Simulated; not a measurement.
# TiGaSe3: one candidate of a structure search

The task: take a trial cell of TiGaSe3 to zero force and stress.

Program: an electronic-structure code. Level of theory: DFT PBE, scalar-relativistic, plane waves, PAW. These are calculated values, not measurements.

## 1. The structure to begin with

The structure is cubic, space group Pm-3m (No. 221). Conventional cell: a = 4.796 Å, b = 4.796 Å, c = 4.796 Å, α = 90.00°, β = 90.00°, γ = 90.00°. Ti (site symmetry m-3m) is surrounded by 12 Se at 3.39 Å. Ga (site symmetry m-3m) is surrounded by 6 Se at 2.40 Å. Around Se (site symmetry 4/mmm) lie 2 Ga at 2.40 Å and 4 Ti at 3.39 Å.

Structure file:

```cif
data_structure
_symmetry_space_group_name_H-M 'Pm-3m'
_symmetry_Int_Tables_number 221
_cell_length_a 4.7965
_cell_length_b 4.7965
_cell_length_c 4.7965
_cell_angle_alpha 90.000
_cell_angle_beta 90.000
_cell_angle_gamma 90.000
_cell_volume 110.35
loop_
_atom_site_label
_atom_site_type_symbol
_atom_site_symmetry_multiplicity
_atom_site_Wyckoff_symbol
_atom_site_fract_x
_atom_site_fract_y
_atom_site_fract_z
_atom_site_occupancy
Ti1 Ti 1 a 0.00000 0.00000 0.00000 1
Ga1 Ga 1 b 0.50000 0.50000 0.50000 1
Se1 Se 3 c 0.00000 0.50000 0.50000 1
```

The cell is invented: species swapped into a database cell of ScRu3C (Pm-3m, No. 221), with Ti on the Sc sites, Se on the Ru sites and Ga on the C sites. The dimensions are guesses.

## 2. Probe: one point on a coarse mesh

input.yaml reads:

```yaml
crystal:
  lattice:
    - [4.79649735, 0.0, 0.0]
    - [0.0, 4.79649735, 0.0]
    - [0.0, 0.0, 4.79649735]
  atoms:
    - { symbol: Ti, position: [0.0, 0.0, 0.0], spin: 1.0 }
    - { symbol: Ga, position: [0.5, 0.5, 0.5] }
    - { symbol: Se, position: [0.0, 0.5, 0.5] }
    - { symbol: Se, position: [0.5, 0.0, 0.5] }
    - { symbol: Se, position: [0.5, 0.5, 0.0] }
basis:
  ecutwfc: 420
kpoints:
  mp_grid: { grid: [4, 4, 4] }
hamiltonian:
  xc: pbe
scf:
  occupations: { method: gaussian, width: 0.1 }
  lower_state_search: "off"
output:
  forces: true
  stress: true
  eigenvalues: true
  populations: true
magnetization:
  spin_polarized: true
```

Launch:

```bash
$ dft run input.yaml --threads 1 --pin off --max-ram 2560MiB --backend cpu --events-out ev --progress --plain --runs-dir out
```

Output (excerpt; [...] marks lines left out):

```text
Warning: RAYON_NUM_THREADS=1 ignored (pool sized by the plan → 1); use --threads N
[...]
Pseudopotentials: kind: paw
Pseudopotential: Ti, paw, valence charge 12, recommended cutoff 420 eV (normal), Ti.paw
Pseudopotential: Ga, paw, valence charge 13, recommended cutoff 420 eV (normal), Ga.paw
Pseudopotential: Se, paw, valence charge 16, recommended cutoff 420 eV (normal), Se.paw
Functional definition: PBE
[...]
Crystal: 5 atoms, lattice volume = 110.350 Å³
Basis set: ecut = 420 eV, 2109 PW (Γ), exchange–correlation on 72×72×72 points (8 copies of the dense FFT grid, shifted against one another)
Bands: 45, of which v1, the nominal top of the filled ones, is band 37 counted from 1 (36 counted from 0)
Symmetry: 48 space group operations
Space group: Pm-3m (ITA 221), of the structure as read, at distance tolerance 4.8e-5 Å
Magnetic group: BNS 221.92 (UNI 1594), of the structure as read, at distance tolerance 4.8e-5 Å
k-points: 10 of 64
[...]
Starting moments: Σ|m| = 1 μB on 1 of 5 sites
[...]
SCF iter   1: F=—  HF=-22689.178175 eV  |F-HF|=—  |Δ(HF+E_count)|=         —  Δρ=7.69e-2 (↑7.69e-2 ↓2.12e-2)  dr2=1.90e1  dr2_m=9.96e-1  M=2.160 μB ∫|m|=2.716 μB  β_m=1.00  ethr=3.10e-3  ⟨swp⟩=5.8  Hψ=3147  notcnv=0
[...]
spin=Collinear: Kerker preconditioning applied to the charge; magnetization (m = ρ↑ − ρ↓) channel mixes plain (no charge-response kernel on spin).
[...]
SCF converged after 22 iterations
Magnetization: 1.1591 μB (37.0796 up, 35.9204 down)
Absolute magnetization: 2.3315 μB (∫|ρ↑−ρ↓|, with the PAW one-centre terms)
Spin contamination: 0.2697 ħ² per cell (⟨S²⟩ above its minimum at these occupations)
Per-site moments (μB) at R_I (Å): [(1.5658221739365537, 1.399049768377926), (0.01716201859381389, 0.9892775784375001), (-0.12333395976168901, 0.9892775784375001), (-0.12333395976168936, 0.9892775784375001), (-0.12333395976168877, 0.9892775784375001)]
Free energy (F): -22688.571792 eV
[...]
E sigma→0 (E₀):  -22688.559439 eV
Entropy (-TS):   -0.024706 eV (-4.941 meV/atom)
Fermi energy:    9.251531 eV
[...]
--- Forces (eV/Å), atoms counted from 1 ---
  atom   1  Ti    -0.00000000     0.00000000     0.00000000
  atom   2  Ga    -0.00000000    -0.00000000     0.00000000
  atom   3  Se     0.00000000    -0.00000000     0.00000000
  atom   4  Se    -0.00000000    -0.00000000     0.00000000
  atom   5  Se    -0.00000000    -0.00000000     0.00000000
[...]
--- Stress (GPa, compression-positive) ---
        5.056092       0.000000       0.000000
        0.000000       5.056092       0.000000
        0.000000       0.000000       5.056092
  P = ⅓ Tr σ = 5.0561 GPa (50.561 kbar)
--- Band table (eV; the first three rows and the last of 20) ---
[...]
--- Löwdin populations: 5 sites ---
  site symbol       q [e]    m [muB]
     0     Ti     11.0338     1.7782
     1     Ga     12.9851     0.0351
     2     Se     16.2354    -0.2237
     3     Se     16.2354    -0.2237
     4     Se     16.2354    -0.2237
  spilling = 0.003765 (of n_electrons = 73.000000)
```

Wall time 6.7 s (1 thread of Intel Xeon Gold 6455B (Sapphire Rapids), shared host); peak memory 0.46 GiB.

Per atom:

| atom | moment in the atom's sphere (μB) | Löwdin electrons |
| --- | --- | --- |
| Ti1 | 1.57 | 11.03 |
| Ga2 | 0.02 | 12.99 |
| Se3 | -0.12 | 16.24 |
| Se4 | -0.12 | 16.24 |
| Se5 | -0.12 | 16.24 |

The Löwdin counts miss 0.28 of the 73 electrons, which the atomic orbitals do not span, so they are no charges.

Read-out: pressure 5.1 GPa, largest force 0.00 eV/Å, gap on this mesh none (metal). A guess like this is first relaxed loosely on the coarse mesh.

## 3. Coarse relaxation

input.yaml: that of step 2 with these lines changed.

```diff
@@ -27 +27,6 @@
   spin_polarized: true
+relax:
+  adjacent_minimum: "off"
+  f_tol: 0.04
+  max_steps: 70
+  cell: { stress_tol: 0.4 }
```

Launch:

```bash
$ dft run input.yaml --threads 1 --pin off --max-ram 2560MiB --backend cpu --events-out ev --progress --plain --runs-dir out
```

Output:

```text
Warning: RAYON_NUM_THREADS=1 ignored (pool sized by the plan → 1); use --threads N
Engine: dft, x86_64-unknown-linux-gnu
[... 5 set-up lines as earlier in the session ...]
  parameter kappa = 0.804
  parameter beta = 0.06672455060314922
  exchange = pbe_x(kappa = kappa, mu = beta*pi^2/3)
  correlation = pbe_c(beta = beta)
Crystal: 5 atoms, lattice volume = 110.350 Å³
Basis set: ecut = 420 eV, 2109 PW (Γ), exchange–correlation on 72×72×72 points (8 copies of the dense FFT grid, shifted against one another)
Bands: 45, of which v1, the nominal top of the filled ones, is band 37 counted from 1 (36 counted from 0)
[... 2 set-up lines as earlier in the session ...]
Magnetic group: BNS 221.92 (UNI 1594), of the structure as read, at distance tolerance 4.8e-5 Å
k-points: 10 of 64
Non-local potential: Ti, projectors of the file, l = 0: 3, l = 1: 2, l = 2: 3, l = 3: 1
Non-local potential: Ga, projectors of the file, l = 0: 2, l = 1: 2, l = 2: 3, l = 3: 1
Non-local potential: Se, projectors of the file, l = 0: 2, l = 1: 2, l = 2: 3, l = 3: 1
PAW form: soft (Blöchl's): semilocal exchange-correlation on the pseudo side does not see the compensation charge
PAW one-centre angular grid: Ti, 590 points (default); XC on 64 Gauss nodes
PAW one-centre angular grid: Ga, 590 points (default); XC on 64 Gauss nodes
PAW one-centre angular grid: Se, 590 points (default); XC on 64 Gauss nodes
Initial density: superposition of atomic densities (chi_scale 0.1, normalization cell, long waves kept (reshape's long-wave potential 0.00 eV rms))
Starting moments: Σ|m| = 1 μB on 1 of 5 sites
Initial wavefunctions: pseudopotential atomic-orbital guess
Functional: x = pbe(κ = 0.804, μ = 0.2195149727645171), c = pbe(β = 0.06672455060314922)
SCF iter   1: F=—  HF=-22689.178175 eV  |F-HF|=—  |Δ(HF+E_count)|=         —  Δρ=7.69e-2 (↑7.69e-2 ↓2.12e-2)  dr2=1.90e1  dr2_m=9.96e-1  M=2.160 μB ∫|m|=2.716 μB  β_m=1.00  ethr=3.10e-3  ⟨swp⟩=5.8  Hψ=3147  notcnv=0
preconditioner: auto → Kerker (q_TF=auto, 2.547 Å⁻¹)  [metal: Δε(μ)=0.039 eV  Ē_g=9.934 eV  σ=0.100 eV  W_gap=0.21  n_scr=26 (ndim 8)  ℏωp=20.9 eV  f_vac=0.000  D(μ)=5.50/eV (n_scr^D=56)]
spin=Collinear: Kerker preconditioning applied to the charge; magnetization (m = ρ↑ − ρ↓) channel mixes plain (no charge-response kernel on spin).
SCF iter   2: F=—  HF=-22689.279667 eV  |F-HF|=—  |Δ(HF+E_count)|=   1.01e-1  Δρ=7.57e-2 (↑7.57e-2 ↓1.78e-2)  dr2=1.19e1  dr2_m=1.57e0  M=0.246 μB ∫|m|=1.066 μB  β_m=0.30  ethr=3.10e-3  ⟨swp⟩=3.0  Hψ=2031  notcnv=0  defer=32
SCF iter   3: F=—  HF=-22688.600148 eV  |F-HF|=—  |Δ(HF+E_count)|=   6.80e-1  Δρ=2.54e-2 (↑2.54e-2 ↓1.13e-2)  dr2=1.38e0  dr2_m=1.54e-1  M=0.952 μB ∫|m|=1.720 μB  β_m=0.30  ethr=3.10e-3  ⟨swp⟩=2.5  Hψ=1119  notcnv=0  defer=31
SCF iter   4: F=—  HF=-22690.309543 eV  |F-HF|=—  |Δ(HF+E_count)|=    1.71e0  Δρ=1.09e-1 (↑1.09e-1 ↓3.15e-2)  dr2=4.05e1  dr2_m=1.71e0  M=2.795 μB ∫|m|=3.701 μB  β_m=1.00  ethr=1.89e-3  ⟨swp⟩=3.0  Hψ=1858  notcnv=0  defer=34
SCF iter   5: F=—  HF=-22688.290819 eV  |F-HF|=—  |Δ(HF+E_count)|=    2.02e0  Δρ=2.95e-2 (↑2.95e-2 ↓2.40e-2)  dr2=1.19e-1  dr2_m=7.19e-1  M=1.161 μB ∫|m|=2.468 μB  β_m=0.30  ethr=1.89e-3  ⟨swp⟩=3.0  Hψ=1994  notcnv=0  defer=33
SCF iter   6: F=—  HF=-22688.469081 eV  |F-HF|=—  |Δ(HF+E_count)|=   1.78e-1  Δρ=3.02e-2 (↑3.02e-2 ↓1.52e-2)  dr2=5.90e-1  dr2_m=5.10e-1  M=1.154 μB ∫|m|=2.238 μB  β_m=0.30  ethr=1.63e-4  ⟨swp⟩=2.0  Hψ=1091  notcnv=0  defer=34
SCF iter   7: F=—  HF=-22688.505777 eV  |F-HF|=—  |Δ(HF+E_count)|=   3.67e-2  Δρ=1.67e-2 (↑1.67e-2 ↓1.05e-2)  dr2=1.06e-1  dr2_m=1.86e-1  M=1.157 μB ∫|m|=2.361 μB  β_m=0.30  ethr=1.63e-4  ⟨swp⟩=2.0  Hψ=1002  notcnv=0  defer=34
SCF iter   8: F=—  HF=-22688.535138 eV  |F-HF|=—  |Δ(HF+E_count)|=   2.94e-2  Δρ=1.10e-2 (↑1.10e-2 ↓7.26e-3)  dr2=3.75e-2  dr2_m=8.36e-2  M=1.157 μB ∫|m|=2.385 μB  β_m=1.00  ethr=1.46e-4  ⟨swp⟩=1.0  Hψ=874  notcnv=0  defer=34
SCF iter   9: F=—  HF=-22688.572435 eV  |F-HF|=—  |Δ(HF+E_count)|=   3.73e-2  Δρ=5.65e-3 (↑5.65e-3 ↓1.64e-3)  dr2=1.18e-1  dr2_m=4.14e-3  M=1.155 μB ∫|m|=2.259 μB  β_m=0.30  ethr=5.14e-5  ⟨swp⟩=1.9  Hψ=930  notcnv=0  defer=34
SCF iter  10: F=—  HF=-22688.565622 eV  |F-HF|=—  |Δ(HF+E_count)|=   6.81e-3  Δρ=2.04e-3 (↑2.04e-3 ↓9.17e-4)  dr2=4.49e-3  dr2_m=2.08e-3  M=1.159 μB ∫|m|=2.413 μB  β_m=1.00  ethr=5.14e-5  ⟨swp⟩=2.0  Hψ=1020  notcnv=0  defer=34
SCF iter  11: F=—  HF=-22688.566592 eV  |F-HF|=—  |Δ(HF+E_count)|=   9.70e-4  Δρ=1.02e-3 (↑1.02e-3 ↓2.75e-4)  dr2=1.03e-3  dr2_m=1.99e-4  M=1.158 μB ∫|m|=2.414 μB  β_m=1.00  ethr=6.15e-6  ⟨swp⟩=1.6  Hψ=961  notcnv=0  defer=34
SCF iter  12: F=—  HF=-22688.567292 eV  |F-HF|=—  |Δ(HF+E_count)|=   7.00e-4  Δρ=1.26e-3 (↑1.26e-3 ↓5.31e-4)  dr2=1.11e-3  dr2_m=1.49e-4  M=1.158 μB ∫|m|=2.410 μB  β_m=0.30  ethr=1.42e-6  ⟨swp⟩=2.0  Hψ=1043  notcnv=0  defer=34
Mixer restart at iter 12: flushing history
spin-set hold released at iteration 12 (site moments contracting): the magnetisation degrees of freedom join the quasi-Newton model from the next iteration; the mixer history was flushed
SCF iter  13: F=—  HF=-22688.567908 eV  |F-HF|=—  |Δ(HF+E_count)|=   6.16e-4  Δρ=1.20e-3 (↑1.20e-3 ↓3.86e-4)  dr2=6.73e-4  dr2_m=2.04e-4  M=1.158 μB ∫|m|=2.395 μB  β_m=0.65  ethr=1.42e-6  ⟨swp⟩=1.2  Hψ=870  notcnv=0  defer=34
SCF iter  14: F=—  HF=-22688.568959 eV  |F-HF|=—  |Δ(HF+E_count)|=   1.05e-3  Δρ=1.30e-3 (↑1.30e-3 ↓2.21e-4)  dr2=1.70e-3  dr2_m=3.02e-4  M=1.159 μB ∫|m|=2.411 μB  β_m=0.35  ethr=9.22e-7  ⟨swp⟩=2.0  Hψ=1109  notcnv=0  defer=34
SCF iter  15: F=—  HF=-22688.570031 eV  |F-HF|=—  |Δ(HF+E_count)|=   1.07e-3  Δρ=8.92e-4 (↑8.92e-4 ↓6.53e-5)  dr2=2.85e-4  dr2_m=1.86e-4  M=1.158 μB ∫|m|=2.386 μB  β_m=0.36  ethr=9.22e-7  ⟨swp⟩=2.0  Hψ=1307  notcnv=0  defer=34
SCF iter  16: F=—  HF=-22688.571225 eV  |F-HF|=—  |Δ(HF+E_count)|=   1.19e-3  Δρ=5.57e-4 (↑5.57e-4 ↓7.63e-5)  dr2=1.04e-4  dr2_m=9.24e-5  M=1.159 μB ∫|m|=2.379 μB  β_m=0.62  ethr=3.91e-7  ⟨swp⟩=2.0  Hψ=1601  notcnv=0  defer=34
SCF iter  17: F=—  HF=-22688.571737 eV  |F-HF|=—  |Δ(HF+E_count)|=   5.12e-4  Δρ=2.17e-4 (↑2.17e-4 ↓4.00e-5)  dr2=3.19e-5  dr2_m=9.47e-6  M=1.159 μB ∫|m|=2.361 μB  β_m=0.72  ethr=1.43e-7  ⟨swp⟩=2.5  Hψ=1627  notcnv=0  defer=34
SCF iter  18: F=—  HF=-22688.571790 eV  |F-HF|=—  |Δ(HF+E_count)|=   5.33e-5  Δρ=5.55e-5 (↑5.55e-5 ↓1.82e-5)  dr2=8.56e-6  dr2_m=8.04e-7  M=1.159 μB ∫|m|=2.361 μB  β_m=0.86  ethr=4.37e-8  ⟨swp⟩=2.0  Hψ=1623  notcnv=0  defer=34
SCF iter  19: F=—  HF=-22688.571792 eV  |F-HF|=—  |Δ(HF+E_count)|=   2.15e-6  Δρ=6.20e-5 (↑6.20e-5 ↓9.82e-6)  dr2=1.06e-5  dr2_m=8.68e-7  M=1.159 μB ∫|m|=2.360 μB  β_m=0.86  ethr=1.17e-8  ⟨swp⟩=2.0  Hψ=1270  notcnv=0  defer=34
SCF iter  20: F=—  HF=-22688.571792 eV  |F-HF|=—  |Δ(HF+E_count)|=   4.32e-7  Δρ=3.88e-5 (↑3.88e-5 ↓4.69e-6)  dr2=4.02e-6  dr2_m=3.21e-7  M=1.159 μB ∫|m|=2.360 μB  β_m=0.83  ethr=1.17e-8  ⟨swp⟩=1.0  Hψ=864  notcnv=0  defer=34
SCF iter  21: F=—  HF=-22688.571792 eV  |F-HF|=—  |Δ(HF+E_count)|=   1.62e-7  Δρ=9.96e-6 (↑9.96e-6 ↓1.24e-6)  dr2=1.46e-7  dr2_m=2.23e-8  M=1.159 μB ∫|m|=2.360 μB  β_m=0.74  ethr=5.50e-9  ⟨swp⟩=2.0  Hψ=1127  notcnv=0  defer=34
SCF iter  22: F=-22688.571792 eV  HF=-22688.571792 eV  |F-HF|=1.49e-10  |Δ(HF+E_count)|=   1.01e-7  Δρ=2.20e-6 (↑2.20e-6 ↓4.30e-7)  dr2=3.38e-9  dr2_m=1.24e-9  M=1.159 μB ∫|m|=2.360 μB  ethr=1.37e-10  ⟨swp⟩=8.6  Hψ=3329  notcnv=0
SCF 1 converged in 22 iterations: F = -22688.571792 eV  dr2 = 3.38e-9
relax step   1: F+E_penalty+E_count = -22688.57179192 eV  Δ(F+E_penalty+E_count) = +0.000e0 eV  max|allowed force component| = 6.758e-30 eV/Å  Δτ_max = 0.0000 Å  P = +5.056 GPa  Ω = 110.350 Å³  (22 SCF iters, dr2 threshold 1.00e-7 eV, accepted)
[... 18 lines left out ...]
relax step   2: F+E_penalty+E_count = -22688.69794882 eV  Δ(F+E_penalty+E_count) = -1.262e-1 eV  max|allowed force component| = 2.432e-30 eV/Å  Δτ_max = 0.0000 Å  P = +0.703 GPa  Ω = 117.742 Å³  energy of the carried Pulay correction = -1.139e-3 eV  (9 SCF iters, dr2 threshold 5.00e-7 eV, accepted)
[... 14 lines left out ...]
relax step   3: F+E_penalty+E_count = -22688.70088683 eV  Δ(F+E_penalty+E_count) = -2.938e-3 eV  max|allowed force component| = 1.893e-30 eV/Å  Δτ_max = 0.0000 Å  P = +0.083 GPa  Ω = 119.029 Å³  energy of the carried Pulay correction = -1.330e-3 eV  (8 SCF iters, dr2 threshold 5.00e-7 eV, accepted)
[... 13 lines left out ...]
relax step   4: F+E_penalty+E_count = -22688.70217596 eV  Δ(F+E_penalty+E_count) = -1.289e-3 eV  max|allowed force component| = 8.165e-30 eV/Å  Δτ_max = 0.0000 Å  P = +0.082 GPa  Ω = 119.029 Å³  stress off target by 8.23e-2 GPa  SCF on the basis re-selected at this cell (its energy is not comparable with the rows above)  (8 SCF iters)
basis re-selected at this cell: Δ(F+E_penalty+E_count) = -1.289e-3 eV, ΔP = -0.000 GPa vs the last step (what re-selecting the basis moved, of the pressure what is left beyond the Pulay correction that the steps carried, after the strain that the cell walked since its last selection, with what the two solves' SCF thresholds leave and, on support functions, any second-order correction that the steps lacked; it is no measure of the basis error at this ecutwfc). This SCF's stress stands 8.23e-2 GPa from its target on what of the cell is left free (relax.cell.stress_tol is 4.00e-1 GPa) and its largest allowed force component is 8.16e-30 eV/Å (relax.f_tol is 4.00e-2 eV/Å): within both
SCF converged after 8 iterations
Magnetization: 1.1617 μB (37.0808 up, 35.9192 down)
Absolute magnetization: 2.5008 μB (∫|ρ↑−ρ↓|, with the PAW one-centre terms)
Spin contamination: 0.3378 ħ² per cell (⟨S²⟩ above its minimum at these occupations)
Per-site moments (μB) at R_I (Å): [(1.6671548361488033, 1.4348044594186833), (0.014054653323045879, 1.0145599629316495), (-0.14310058292630456, 1.0145599629316495), (-0.14310058292630481, 1.0145599629316495), (-0.14310058292630431, 1.0145599629316495)]
Free energy (F): -22688.702176 eV
Harris-Foulkes:  -22688.702176 eV  (|F-HF|=1.09e-10)
Internal energy: -22688.683440 eV  (E = F + TS)
E sigma→0 (E₀):  -22688.692808 eV
Entropy (-TS):   -0.018736 eV (-3.747 meV/atom)
Fermi energy:    8.178444 eV
--- Per-component energies (eV) ---
  E_band       = -1405.525009
  E_kinetic    = 738.133425
  E_local      = -10619.495612  (includes V_loc(G=0)·N_el)
  E_nonlocal   = -1346.944937
  E_hartree    = 5111.648140
  E_xc         = -475.686386
  E_vxc        = -469.833019  (∫ρ·V_xc dr)
  E_paw        = -8773.880873  (= ΣΔE_a)
  E_vpaw       = 69.319746  (= ΣTr[D̂ρ^β])
  E_aug_tail   = -0.001755  (compensation charges beyond the density's cutoff)
  E_ewald      = -7322.455442
  E_smearing   = -0.018736  (= −TS)
  E_closure    = 0.000000  (closes the sum)
  Σ components = -22688.702176   (vs F -22688.702176, Δ=0.00e0)
--- Forces (eV/Å), atoms counted from 1 ---
  atom   1  Ti    -0.00000000     0.00000000     0.00000000
  atom   2  Ga    -0.00000000     0.00000000     0.00000000
  atom   3  Se    -0.00000000    -0.00000000    -0.00000000
  atom   4  Se     0.00000000    -0.00000000     0.00000000
  atom   5  Se    -0.00000000     0.00000000     0.00000000
  max |Σ_I F_I| component: 1.18e-29 eV/Å
--- Stress (GPa, compression-positive) ---
        0.082304      -0.000000       0.000000
        0.000000       0.082304       0.000000
        0.000000       0.000000       0.082304
  P = ⅓ Tr σ = 0.0823 GPa (0.823 kbar)
--- Band table (eV; the first three rows and the last of 20) ---
  k-point 0 ↑: bands = ["-50.1162", "-38.9811", "-38.9793", "-38.9793", "-38.9613", "-38.9613", "-38.9613", "-38.9581", "-38.9581", "-38.9581", "-38.9247", "-38.9247", "-38.9247", "-38.9244", "-38.9244", "-38.9230", "-26.3614", "-26.3614", "-26.3614", "-6.8881", "-6.8881", "-6.5883", "-6.5883", "-6.5883", "-5.9058", "-3.0405", "-3.0405", "3.1540", "3.1540", "3.1540", "5.7181", "7.4605", "7.4605", "7.4605", "7.7456", "7.7456", "7.7456", "7.7603", "7.7603", "8.3214", "8.3214", "8.3214", "9.2038", "14.4310", "14.4310"]
[... 3 lines left out ...]
--- Relaxed structure (3 steps of the walk, 3 accepted, 1 SCFs on fresh bases) ---
  F+E_penalty+E_count = -22688.70217596 eV   max|allowed force component| = 8.165e-30 eV/Å   (the final SCF, on the basis selected at the relaxed cell)
  cell:  # Å, volume = 119.0286 Å³
    - [4.919078608153452, 1.925929944387236e-34, 1.79753461476142e-33]
    - [1.2197556314452495e-33, 4.919078608153452, 0.0]
    - [1.79753461476142e-33, 0.0, 4.919078608153452]
  atoms:
    - { symbol: Ti, position: [-2.676856052560631e-36, -2.028554977355643e-36, 5.019105098579712e-37] }
    - { symbol: Ga, position: [0.5, 0.5, 0.5] }
    - { symbol: Se, position: [5.688319111760213e-36, 0.5, 0.5] }
    - { symbol: Se, position: [0.5, -1.9239902878003755e-36, 0.5] }
    - { symbol: Se, position: [0.5, 0.5, 2.9278113075617983e-37] }
--- Löwdin populations: 5 sites ---
  site symbol       q [e]    m [muB]
     0     Ti     10.9985     1.8644
     1     Ga     12.9749     0.0296
     2     Se     16.2575    -0.2494
     3     Se     16.2575    -0.2494
     4     Se     16.2575    -0.2494
  spilling = 0.003483 (of n_electrons = 73.000000)
```

Run time: 20 s. Hardware: 1 thread of Intel Xeon Gold 6455B (Sapphire Rapids), shared host; peak memory 0.51 GiB.

The steps of the relaxation:

```csv
step,energy from step 1 (eV/cell),largest force component (eV/Å),pressure (GPa),volume (Å³)
1,0.0000,0.0000,5.06,110.35
2,-0.1262,0.0000,0.70,117.74
3,-0.1291,0.0000,0.08,119.03
4,-0.1304,0.0000,0.08,119.03
```

Step 1 is the start. Step 4 repeats the geometry before it on a plane-wave basis chosen anew for that cell, so its energy need not be comparable with the rows above.

|  | before | after | change |
| --- | --- | --- | --- |
| a (Å) | 4.796 | 4.919 | +2.6 % |
| b (Å) | 4.796 | 4.919 | +2.6 % |
| c (Å) | 4.796 | 4.919 | +2.6 % |
| volume (Å³/atom) | 22.07 | 23.81 | +7.9 % |
| shortest distance (Å) | 2.398 | 2.460 | +2.6 % |
| space group (0.01 Å) | Pm-3m | Pm-3m | same |

The run keeps the 48 symmetry operations of the start, so it could not have lowered the symmetry.

By site:

| atom | moment in the atom's sphere (μB) | Löwdin electrons |
| --- | --- | --- |
| Ti1 | 1.67 | 11.00 |
| Ga2 | 0.01 | 12.97 |
| Se3 | -0.14 | 16.26 |
| Se4 | -0.14 | 16.26 |
| Se5 | -0.14 | 16.26 |

The Löwdin counts miss 0.25 of the 73 electrons, which the atomic orbitals do not span, so they are no charges.

(Continued in part 2 of 2.)
